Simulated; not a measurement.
# LiBH4: properties at the relaxed cell, part 3 of 3

This session takes LiBH4 and sets out to relax it again with other functionals.

DFT PBE+D3(BJ), scalar-relativistic, plane waves, PAW. Steps at another level of theory say so in their titles or inputs.

## 4. The cell under PBE

The COD cell was measured well above room temperature, so it is larger than a cold one.

The input, input.yaml:

```yaml
crystal:
  lattice:
    - [4.1230338116, 0.0, 0.0]
    - [-2.0615169058, 3.5706520215, 0.0]
    - [0.0, 0.0, 7.0222810176]
  atoms:
    - { symbol: Li, position: [0.3333333333, 0.6666666667, 0.1143405845] }
    - { symbol: Li, position: [0.6666666667, 0.3333333333, 0.6143405845] }
    - { symbol: B, position: [0.3333333333, 0.6666666667, 0.5495288921] }
    - { symbol: B, position: [0.6666666667, 0.3333333333, 0.0495288921] }
    - { symbol: H, position: [0.3333333333, 0.6666666667, 0.3769085401] }
    - { symbol: H, position: [0.6666666667, 0.3333333333, 0.8769085401] }
    - { symbol: H, position: [0.1727153388, 0.3454306777, 0.6084073277] }
    - { symbol: H, position: [0.8272846612, 0.1727153388, 0.1084073277] }
    - { symbol: H, position: [0.6545693223, 0.8272846612, 0.6084073277] }
    - { symbol: H, position: [0.8272846612, 0.6545693223, 0.1084073277] }
    - { symbol: H, position: [0.1727153388, 0.8272846612, 0.6084073277] }
    - { symbol: H, position: [0.3454306777, 0.1727153388, 0.1084073277] }
basis:
  ecutwfc: 420
kpoints:
  mp_grid: { grid: [6, 6, 4] }
hamiltonian:
  xc: pbe
scf:
  occupations: { method: gaussian, width: 0.02 }
output:
  forces: true
  stress: true
  eigenvalues: true
relax:
  adjacent_minimum: "off"
  f_tol: 0.005
  max_steps: 50
  cell: { stress_tol: 0.05 }
```

Started as:

```
> dft run input.yaml --threads 4 --pin off --max-ram 10240MiB --backend cpu --events-out ev --progress --plain --runs-dir out
```

Output:

```text
Warning: RAYON_NUM_THREADS=4 ignored (pool sized by the plan → 4); use --threads N
Engine: dft, aarch64-unknown-linux-gnu
Pseudopotentials: kind: paw
Pseudopotential: Li, paw, valence charge 3, recommended cutoff 420 eV (normal), Li.paw
Pseudopotential: B, paw, valence charge 3, recommended cutoff 420 eV (normal), B.paw
Pseudopotential: H, paw, valence charge 1, recommended cutoff 420 eV (normal), H.paw
Functional definition: PBE
  parameter kappa = 0.804
  parameter beta = 0.06672455060314922
  exchange = pbe_x(kappa = kappa, mu = beta*pi^2/3)
  correlation = pbe_c(beta = beta)
Crystal: 12 atoms, lattice volume = 103.381 Å³
Basis set: ecut = 420 eV, 2027 PW (Γ), exchange–correlation on 60×60×96 points (8 copies of the dense FFT grid, shifted against one another)
Bands: 22, of which v1, the nominal top of the filled ones, is band 10 counted from 1 (9 counted from 0)
Symmetry: 12 space group operations
Space group: P63mc (ITA 186), of the structure as read, at distance tolerance 4.7e-5 Å
k-points: 21 of 144 (time reversal used)
Non-local potential: Li, projectors of the file, l = 0: 3, l = 1: 2, l = 2: 1
Non-local potential: B, projectors of the file, l = 0: 2, l = 1: 2, l = 2: 1
Non-local potential: H, projectors of the file, l = 0: 2, l = 1: 1
PAW form: soft (Blöchl's): semilocal exchange-correlation on the pseudo side does not see the compensation charge
PAW one-centre angular grid: Li, 110 points (default); XC on 64 Gauss nodes
PAW one-centre angular grid: B, 110 points (default); XC on 64 Gauss nodes
PAW one-centre angular grid: H, 110 points (default); XC on 64 Gauss nodes
Initial density: superposition of atomic densities (neutral atoms: chi_scale 0, normalization atom), corrected by the library's trained network
Initial wavefunctions: pseudopotential atomic-orbital guess
Functional: x = pbe(κ = 0.804, μ = 0.2195149727645171), c = pbe(β = 0.06672455060314922)
SCF iter   1: F=—  HF=-851.841352 eV  |F-HF|=—  |Δ(HF+E_count)|=         —  Δρ=1.71e-3  dr2=2.78e-3  ethr=1.77e-3  ⟨swp⟩=6.4  Hψ=2539  notcnv=0  defer=7
preconditioner: auto → Resta (q_TF=auto, 2.075 Å⁻¹)  ε∞=2.3  [insulator: Δε(μ)=6.852 eV  Ē_g=12.774 eV  σ=0.020 eV  W_gap=1.00  n_scr=22 (ndim 8)  ℏωp=14.6 eV  f_vac=0.065  D(μ)=0.00/eV (n_scr^D=0)  ε∞_Penn≈2.3]
SCF iter   2: F=—  HF=-851.842558 eV  |F-HF|=—  |Δ(HF+E_count)|=   1.21e-3  Δρ=9.96e-4  dr2=9.01e-4  ethr=1.39e-5  ⟨swp⟩=2.0  Hψ=787  notcnv=0  defer=108
SCF iter   3: F=—  HF=-851.843796 eV  |F-HF|=—  |Δ(HF+E_count)|=   1.24e-3  Δρ=1.39e-4  dr2=1.73e-5  ethr=4.50e-6  ⟨swp⟩=2.0  Hψ=666  notcnv=0  defer=108
SCF iter   4: F=—  HF=-851.843704 eV  |F-HF|=—  |Δ(HF+E_count)|=   9.17e-5  Δρ=4.02e-5  dr2=1.68e-6  ethr=8.66e-8  ⟨swp⟩=2.3  Hψ=559  notcnv=0  defer=108
iter 5 did not close the SCF: its close was put off for the readings that it lacked (scf_convergence_deferred on its scf_iter line)
SCF iter   5: F=-851.843710 eV  HF=-851.843710 eV  |F-HF|=5.13e-8  |Δ(HF+E_count)|=   6.43e-6  Δρ=5.42e-6  dr2=3.73e-8  ethr=8.39e-9  ⟨swp⟩=2.1  Hψ=516  notcnv=0  defer=108
SCF iter   6: F=-851.843710 eV  HF=-851.843710 eV  |F-HF|=1.86e-9  |Δ(HF+E_count)|=   6.38e-8  Δρ=1.95e-6  dr2=5.05e-9  ethr=1.86e-10  ⟨swp⟩=6.5  Hψ=2145  notcnv=0
SCF 1 converged in 6 iterations: F = -851.843710 eV  dr2 = 5.05e-9
relax step   1: F+E_penalty+E_count = -851.84371033 eV  Δ(F+E_penalty+E_count) = +0.000e0 eV  max|allowed force component| = 2.752e-3 eV/Å  Δτ_max = 0.0000 Å  P = +1.531 GPa  Ω = 103.381 Å³  (6 SCF iters, dr2 threshold 1.00e-7 eV, accepted)
Crystal: 12 atoms, lattice volume = 109.093 Å³
Basis set: ecut = 420 eV, 2071 PW (Γ), exchange–correlation on 60×60×96 points (8 copies of the dense FFT grid, shifted against one another)
Initial density: handed on by an earlier stage of this run
Initial wavefunctions: those handed on with the density
iter 1 solved again at ethr=1.19e-4 eV; its pass at ethr=3.10e-3 eV (dr2=2.38e-2 eV) is discarded
SCF iter   1: F=—  HF=-851.874628 eV  |F-HF|=—  |Δ(HF+E_count)|=         —  Δρ=4.68e-3  dr2=2.39e-2  ethr=1.19e-4  ⟨swp⟩=2.0  Hψ=2428  notcnv=0
preconditioner: auto → Resta (q_TF=auto, 2.056 Å⁻¹)  ε∞=2.3  [insulator: Δε(μ)=6.819 eV  Ē_g=12.529 eV  σ=0.020 eV  W_gap=1.00  n_scr=22 (ndim 8)  ℏωp=14.2 eV  f_vac=0.100  D(μ)=0.00/eV (n_scr^D=0)  ε∞_Penn≈2.3]
SCF iter   2: F=—  HF=-851.870874 eV  |F-HF|=—  |Δ(HF+E_count)|=   3.75e-3  Δρ=2.41e-3  dr2=6.69e-3  ethr=1.19e-4  ⟨swp⟩=2.0  Hψ=696  notcnv=0
SCF iter   3: F=—  HF=-851.871132 eV  |F-HF|=—  |Δ(HF+E_count)|=   2.57e-4  Δρ=3.13e-4  dr2=1.38e-4  ethr=3.35e-5  ⟨swp⟩=3.0  Hψ=882  notcnv=0
SCF iter   4: F=—  HF=-851.871227 eV  |F-HF|=—  |Δ(HF+E_count)|=   9.52e-5  Δρ=7.10e-5  dr2=8.81e-6  ethr=6.88e-7  ⟨swp⟩=2.0  Hψ=856  notcnv=0
SCF iter   5: F=-851.871237 eV  HF=-851.871237 eV  |F-HF|=6.55e-7  |Δ(HF+E_count)|=   9.86e-6  Δρ=1.97e-5  dr2=2.66e-7  ethr=6.00e-9  ⟨swp⟩=6.4  Hψ=2277  notcnv=0
SCF 2 converged in 5 iterations: F = -851.871237 eV  dr2 = 2.66e-7
relax step   2: F+E_penalty+E_count = -851.87123731 eV  Δ(F+E_penalty+E_count) = -2.753e-2 eV  max|allowed force component| = 6.010e-2 eV/Å  Δτ_max = 0.0304 Å  P = +0.615 GPa  Ω = 109.093 Å³  energy of the carried Pulay correction = -6.664e-3 eV  (5 SCF iters, dr2 threshold 1.20e-6 eV, accepted)
Crystal: 12 atoms, lattice volume = 111.857 Å³
Basis set: ecut = 420 eV, 2167 PW (Γ), exchange–correlation on 60×60×96 points (8 copies of the dense FFT grid, shifted against one another)
iter 1 solved again at ethr=5.06e-5 eV; its pass at ethr=3.10e-3 eV (dr2=1.01e-2 eV) is discarded
SCF iter   1: F=—  HF=-851.876041 eV  |F-HF|=—  |Δ(HF+E_count)|=         —  Δρ=3.04e-3  dr2=9.88e-3  ethr=5.06e-5  ⟨swp⟩=2.9  Hψ=2596  notcnv=0
preconditioner: auto → Resta (q_TF=auto, 2.048 Å⁻¹)  ε∞=2.3  [insulator: Δε(μ)=6.801 eV  Ē_g=12.442 eV  σ=0.020 eV  W_gap=1.00  n_scr=22 (ndim 8)  ℏωp=14.0 eV  f_vac=0.095  D(μ)=0.00/eV (n_scr^D=0)  ε∞_Penn≈2.3]
SCF iter   2: F=—  HF=-851.874636 eV  |F-HF|=—  |Δ(HF+E_count)|=   1.40e-3  Δρ=1.52e-3  dr2=2.27e-3  ethr=4.94e-5  ⟨swp⟩=2.0  Hψ=706  notcnv=0
SCF iter   3: F=—  HF=-851.874872 eV  |F-HF|=—  |Δ(HF+E_count)|=   2.35e-4  Δρ=2.16e-4  dr2=8.00e-5  ethr=1.13e-5  ⟨swp⟩=2.9  Hψ=870  notcnv=0
SCF iter   4: F=—  HF=-851.875018 eV  |F-HF|=—  |Δ(HF+E_count)|=   1.46e-4  Δρ=7.18e-5  dr2=8.50e-6  ethr=4.00e-7  ⟨swp⟩=2.0  Hψ=733  notcnv=0
SCF iter   5: F=-851.875035 eV  HF=-851.875034 eV  |F-HF|=3.29e-7  |Δ(HF+E_count)|=   1.68e-5  Δρ=9.96e-6  dr2=1.17e-7  ethr=6.00e-9  ⟨swp⟩=6.5  Hψ=2243  notcnv=0
SCF 3 converged in 5 iterations: F = -851.875035 eV  dr2 = 1.17e-7
relax step   3: F+E_penalty+E_count = -851.87503478 eV  Δ(F+E_penalty+E_count) = -3.797e-3 eV  max|allowed force component| = 4.437e-2 eV/Å  Δτ_max = 0.0361 Å  P = +0.133 GPa  Ω = 111.857 Å³  energy of the carried Pulay correction = -9.779e-3 eV  (5 SCF iters, dr2 threshold 1.20e-6 eV, accepted)
[... 9 lines left out ...]
relax step   4: F+E_penalty+E_count = -851.87523734 eV  Δ(F+E_penalty+E_count) = -2.026e-4 eV  max|allowed force component| = 7.853e-3 eV/Å  Δτ_max = 0.0120 Å  P = -0.015 GPa  Ω = 112.310 Å³  energy of the carried Pulay correction = -1.029e-2 eV  (5 SCF iters, dr2 threshold 2.64e-7 eV, accepted)
[... 9 lines left out ...]
relax step   5: F+E_penalty+E_count = -851.87530964 eV  Δ(F+E_penalty+E_count) = -7.230e-5 eV  max|allowed force component| = 1.412e-3 eV/Å  Δτ_max = 0.0007 Å  P = -0.010 GPa  Ω = 112.272 Å³  energy of the carried Pulay correction = -1.025e-2 eV  (5 SCF iters, dr2 threshold 3.85e-9 eV, accepted)
[... 11 lines left out ...]
relax step   6: F+E_penalty+E_count = -851.88867899 eV  Δ(F+E_penalty+E_count) = -1.337e-2 eV  max|allowed force component| = 2.508e-3 eV/Å  Δτ_max = 0.0000 Å  P = +0.086 GPa  Ω = 112.272 Å³  stress off target by 1.43e-1 GPa  SCF on the basis re-selected at this cell (its energy is not comparable with the rows above)  (6 SCF iters)
[... 11 lines left out ...]
relax step   7: F+E_penalty+E_count = -851.88821983 eV  Δ(F+E_penalty+E_count) = +4.592e-4 eV  max|allowed force component| = 5.507e-3 eV/Å  Δτ_max = 0.0067 Å  P = +0.025 GPa  Ω = 112.977 Å³  energy of the carried Pulay correction = -7.759e-4 eV  (5 SCF iters, dr2 threshold 5.11e-8 eV, accepted)
[... 9 lines left out ...]
relax step   8: F+E_penalty+E_count = -851.88815358 eV  Δ(F+E_penalty+E_count) = +6.625e-5 eV  max|allowed force component| = 5.372e-4 eV/Å  Δτ_max = 0.0006 Å  P = +0.000 GPa  Ω = 113.042 Å³  energy of the carried Pulay correction = -8.479e-4 eV  (5 SCF iters, dr2 threshold 1.90e-9 eV, accepted)
iter 1 solved again at ethr=2.74e-8 eV; its pass at ethr=3.10e-3 eV (dr2=5.48e-6 eV) is discarded
SCF iter   1: F=—  HF=-851.888552 eV  |F-HF|=—  |Δ(HF+E_count)|=         —  Δρ=9.37e-5  dr2=3.15e-7  ethr=2.74e-8  ⟨swp⟩=3.6  Hψ=3829  notcnv=0
preconditioner: auto → Resta (q_TF=auto, 2.044 Å⁻¹)  ε∞=2.3  [insulator: Δε(μ)=6.792 eV  Ē_g=12.419 eV  σ=0.020 eV  W_gap=1.00  n_scr=22 (ndim 8)  ℏωp=14.0 eV  f_vac=0.081  D(μ)=0.00/eV (n_scr^D=0)  ε∞_Penn≈2.3]
SCF iter   2: F=—  HF=-851.888829 eV  |F-HF|=—  |Δ(HF+E_count)|=   2.77e-4  Δρ=4.72e-5  dr2=8.14e-8  ethr=1.57e-9  ⟨swp⟩=2.0  Hψ=672  notcnv=0
SCF iter   3: F=—  HF=-851.888948 eV  |F-HF|=—  |Δ(HF+E_count)|=   1.19e-4  Δρ=1.68e-5  dr2=8.87e-9  ethr=4.07e-10  ⟨swp⟩=2.0  Hψ=627  notcnv=0
SCF iter   4: F=—  HF=-851.888966 eV  |F-HF|=—  |Δ(HF+E_count)|=   1.75e-5  Δρ=5.58e-7  dr2=1.63e-10  ethr=4.44e-11  ⟨swp⟩=2.0  Hψ=630  notcnv=0
SCF iter   5: F=-851.888966 eV  HF=-851.888966 eV  |F-HF|=1.36e-10  |Δ(HF+E_count)|=   8.09e-9  Δρ=1.53e-7  dr2=2.41e-11  ethr=1.00e-12  ⟨swp⟩=4.0  Hψ=1134  notcnv=0
SCF 9 converged in 5 iterations: F = -851.888966 eV  dr2 = 2.41e-11
relax step   9: F+E_penalty+E_count = -851.88896560 eV  Δ(F+E_penalty+E_count) = -8.120e-4 eV  max|allowed force component| = 3.674e-4 eV/Å  Δτ_max = 0.0000 Å  P = +0.004 GPa  Ω = 113.042 Å³  stress off target by 8.34e-3 GPa  SCF on the basis re-selected at this cell (its energy is not comparable with the rows above)  (5 SCF iters)
basis re-selected at this cell: Δ(F+E_penalty+E_count) = -8.120e-4 eV, ΔP = +0.003 GPa vs the last step (what re-selecting the basis moved, of the pressure what is left beyond the Pulay correction that the steps carried, after the strain that the cell walked since its last selection, with what the two solves' SCF thresholds leave and, on support functions, any second-order correction that the steps lacked; it is no measure of the basis error at this ecutwfc). This SCF's stress stands 8.34e-3 GPa from its target on what of the cell is left free (relax.cell.stress_tol is 5.00e-2 GPa) and its largest allowed force component is 3.67e-4 eV/Å (relax.f_tol is 5.00e-3 eV/Å): within both
SCF converged after 5 iterations
Free energy (F): -851.888966 eV
Harris-Foulkes:  -851.888966 eV  (|F-HF|=1.36e-10)
Internal energy: -851.888966 eV  (E = F + TS)
E sigma→0 (E₀):  -851.888966 eV
Fermi energy:    0.491596 eV
--- Per-component energies (eV) ---
  E_band       = -265.935095
  E_kinetic    = 254.543132
  E_local      = -623.218029  (includes V_loc(G=0)·N_el)
  E_nonlocal   = -30.678495
  E_hartree    = 184.202600
  E_xc         = -159.134267
  E_vxc        = -198.306632  (∫ρ·V_xc dr)
  E_paw        = -203.965284  (= ΣΔE_a)
  E_vpaw       = -36.669422  (= ΣTr[D̂ρ^β])
  E_aug_tail   = -0.010801  (compensation charges beyond the density's cutoff)
  E_ewald      = -273.627821
  E_smearing   = -0.000000  (= −TS)
  E_closure    = 0.000000  (closes the sum)
  Σ components = -851.888966   (vs F -851.888966, Δ=0.00e0)
--- Forces (eV/Å), atoms counted from 1 ---
  atom   1  Li     0.00000000    -0.00000000     0.00021215
  atom   2  Li     0.00000000     0.00000000     0.00021215
  atom   3  B     -0.00000000     0.00000000    -0.00036763
  atom   4  B      0.00000000    -0.00000000    -0.00036763
  atom   5  H      0.00000000     0.00000000    -0.00023584
  atom   6  H      0.00000000    -0.00000000    -0.00023584
  atom   7  H      0.00000000    -0.00007439     0.00013001
  atom   8  H      0.00006442    -0.00003719     0.00013001
  atom   9  H      0.00006442     0.00003719     0.00013001
  atom  10  H     -0.00000000     0.00007439     0.00013001
  atom  11  H     -0.00006442     0.00003719     0.00013001
  atom  12  H     -0.00006442    -0.00003719     0.00013001
  max |Σ_I F_I| component: 2.56e-6 eV/Å
--- Stress (GPa, compression-positive) ---
        0.001135       0.000000      -0.000000
        0.000000       0.001135       0.000000
       -0.000000       0.000000       0.008336
  P = ⅓ Tr σ = 0.0035 GPa (0.035 kbar)
--- Band table (eV; the first three rows and the last of 21) ---
  k-point 0: bands = ["-46.1957", "-46.1955", "-9.5602", "-9.0293", "-4.7609", "-3.1504", "-2.9263", "-2.9263", "-2.9044", "-2.9044", "4.0222", "4.7442", "5.3864", "5.4748", "5.4748", "5.7203", "5.7203", "6.6495", "8.7357", "9.7879", "9.8633", "9.8633"]
  k-point 1: bands = ["-46.1957", "-46.1956", "-9.4944", "-9.1223", "-4.5334", "-3.4039", "-2.9228", "-2.9228", "-2.9073", "-2.9073", "4.2408", "4.7239", "5.4050", "5.4846", "5.4846", "5.6525", "5.6525", "6.2828", "9.0436", "9.9246", "10.2536", "10.2536"]
  k-point 2: bands = ["-46.1956", "-46.1956", "-9.3217", "-9.3217", "-3.9813", "-3.9813", "-2.9148", "-2.9148", "-2.9148", "-2.9148", "4.5968", "4.5968", "5.5408", "5.5408", "5.5408", "5.5408", "5.6669", "5.6669", "9.6730", "9.6730", "11.2089", "11.2089"]
  k-point 20: bands = ["-46.1952", "-46.1952", "-8.5517", "-8.5517", "-5.0583", "-5.0583", "-3.9953", "-3.9953", "-3.2172", "-3.2172", "4.8767", "4.8767", "5.6710", "5.6710", "6.8423", "6.8423", "8.0942", "8.0942", "8.9958", "8.9958", "10.5816", "10.5816"]
--- Relaxed structure (7 steps of the walk, 7 accepted, 2 SCFs on fresh bases) ---
  F+E_penalty+E_count = -851.88896560 eV   max|allowed force component| = 3.674e-4 eV/Å   (the final SCF, on the basis selected at the relaxed cell)
  cell:  # Å, volume = 113.0425 Å³
    - [4.1927079689980475, -1.0828205254605252e-32, -5.639690236773568e-35]
    - [-2.0963539844990238, 3.6309916118017673, 1.5911152558305833e-33]
    - [-2.8816273286524588e-34, 0.0, 7.4254326289096335]
  atoms:
    - { symbol: Li, position: [0.33333333333333337, 0.6666666666666667, 0.1263861546788943] }
    - { symbol: Li, position: [0.6666666666666667, 0.33333333333333337, 0.6263861546788944] }
    - { symbol: B, position: [0.33333333333333337, 0.6666666666666667, 0.5473354333081636] }
    - { symbol: B, position: [0.6666666666666667, 0.33333333333333337, 0.04733543330816359] }
    - { symbol: H, position: [0.33333333333333337, 0.6666666666666667, 0.38316258412476106] }
    - { symbol: H, position: [0.6666666666666667, 0.33333333333333337, 0.883162584124761] }
    - { symbol: H, position: [0.17485683094653573, 0.3497136618930715, 0.6030386092293936] }
    - { symbol: H, position: [0.8251431690534641, 0.1748568309465357, 0.10303860922939374] }
    - { symbol: H, position: [0.6502863381069288, 0.8251431690534645, 0.6030386092293936] }
    - { symbol: H, position: [0.8251431690534643, 0.6502863381069287, 0.10303860922939374] }
    - { symbol: H, position: [0.17485683094653576, 0.8251431690534645, 0.6030386092293936] }
    - { symbol: H, position: [0.3497136618930714, 0.1748568309465357, 0.10303860922939374] }
```

It took 10 s on 4 threads of Arm Neoverse V2, shared host; peak memory 0.39 GiB.

The steps of the relaxation:

| step | energy from step 1 (eV/cell) | largest force component (eV/Å) | pressure (GPa) | volume (Å³) |
| --- | --- | --- | --- | --- |
| 1 | 0.0000 | 0.0028 | 1.53 | 103.38 |
| 2 | -0.0275 | 0.0601 | 0.61 | 109.09 |
| 3 | -0.0313 | 0.0444 | 0.13 | 111.86 |
| 4 | -0.0315 | 0.0079 | -0.02 | 112.31 |
| 5 | -0.0316 | 0.0014 | -0.01 | 112.27 |
| 6 | -0.0450 | 0.0025 | 0.09 | 112.27 |
| 7 | -0.0445 | 0.0055 | 0.02 | 112.98 |
| 8 | -0.0444 | 0.0005 | 0.00 | 113.04 |
| 9 | -0.0453 | 0.0004 | 0.00 | 113.04 |

Step 1 is the start. Steps 6, 9 each repeat the geometry before them on a plane-wave basis chosen anew, so the energy can jump there without any move.

|  | before | after | change |
| --- | --- | --- | --- |
| a (Å) | 4.123 | 4.193 | +1.7 % |
| b (Å) | 4.123 | 4.193 | +1.7 % |
| c (Å) | 7.022 | 7.425 | +5.7 % |
| volume (Å³/atom) | 8.62 | 9.42 | +9.3 % |
| shortest distance (Å) | 1.212 | 1.219 | +0.6 % |
| space group (0.01 Å) | P6_3mc | P6_3mc | same |

Forces and stress were held to the start's 12 operations: a distortion of lower symmetry was not tested.

## 5. Relaxed cells side by side

Lengths are those of the vectors of the cell that was run.

```
functional  a (Å)  b (Å)  c (Å)  volume (Å³/atom)  against the listed cell  gap on the mesh (eV)
PBE+D3(BJ)  4.123  4.123  7.022              8.62                   -9.2 %                  6.84
       LDA  4.070  4.070  6.899              8.25                  -13.1 %                  6.36
       PBE  4.193  4.193  7.425              9.42                   -0.7 %                  6.79
```

## 6. What came out

The summary covers parts 1 to 3.

| quantity | value |
| --- | --- |
| step 3, run with ecutrho_ratio 4, mixing.algorithm anderson, mixing.beta 0.1, mixing.ndim 2 (against step 2) | 0.0 meV/atom |

The volumes rise in the order LDA, PBE+D3(BJ), PBE, over 14.2 %. PBE comes nearest to the reported cell (-0.7 %), which holds thermal expansion that these runs lack.
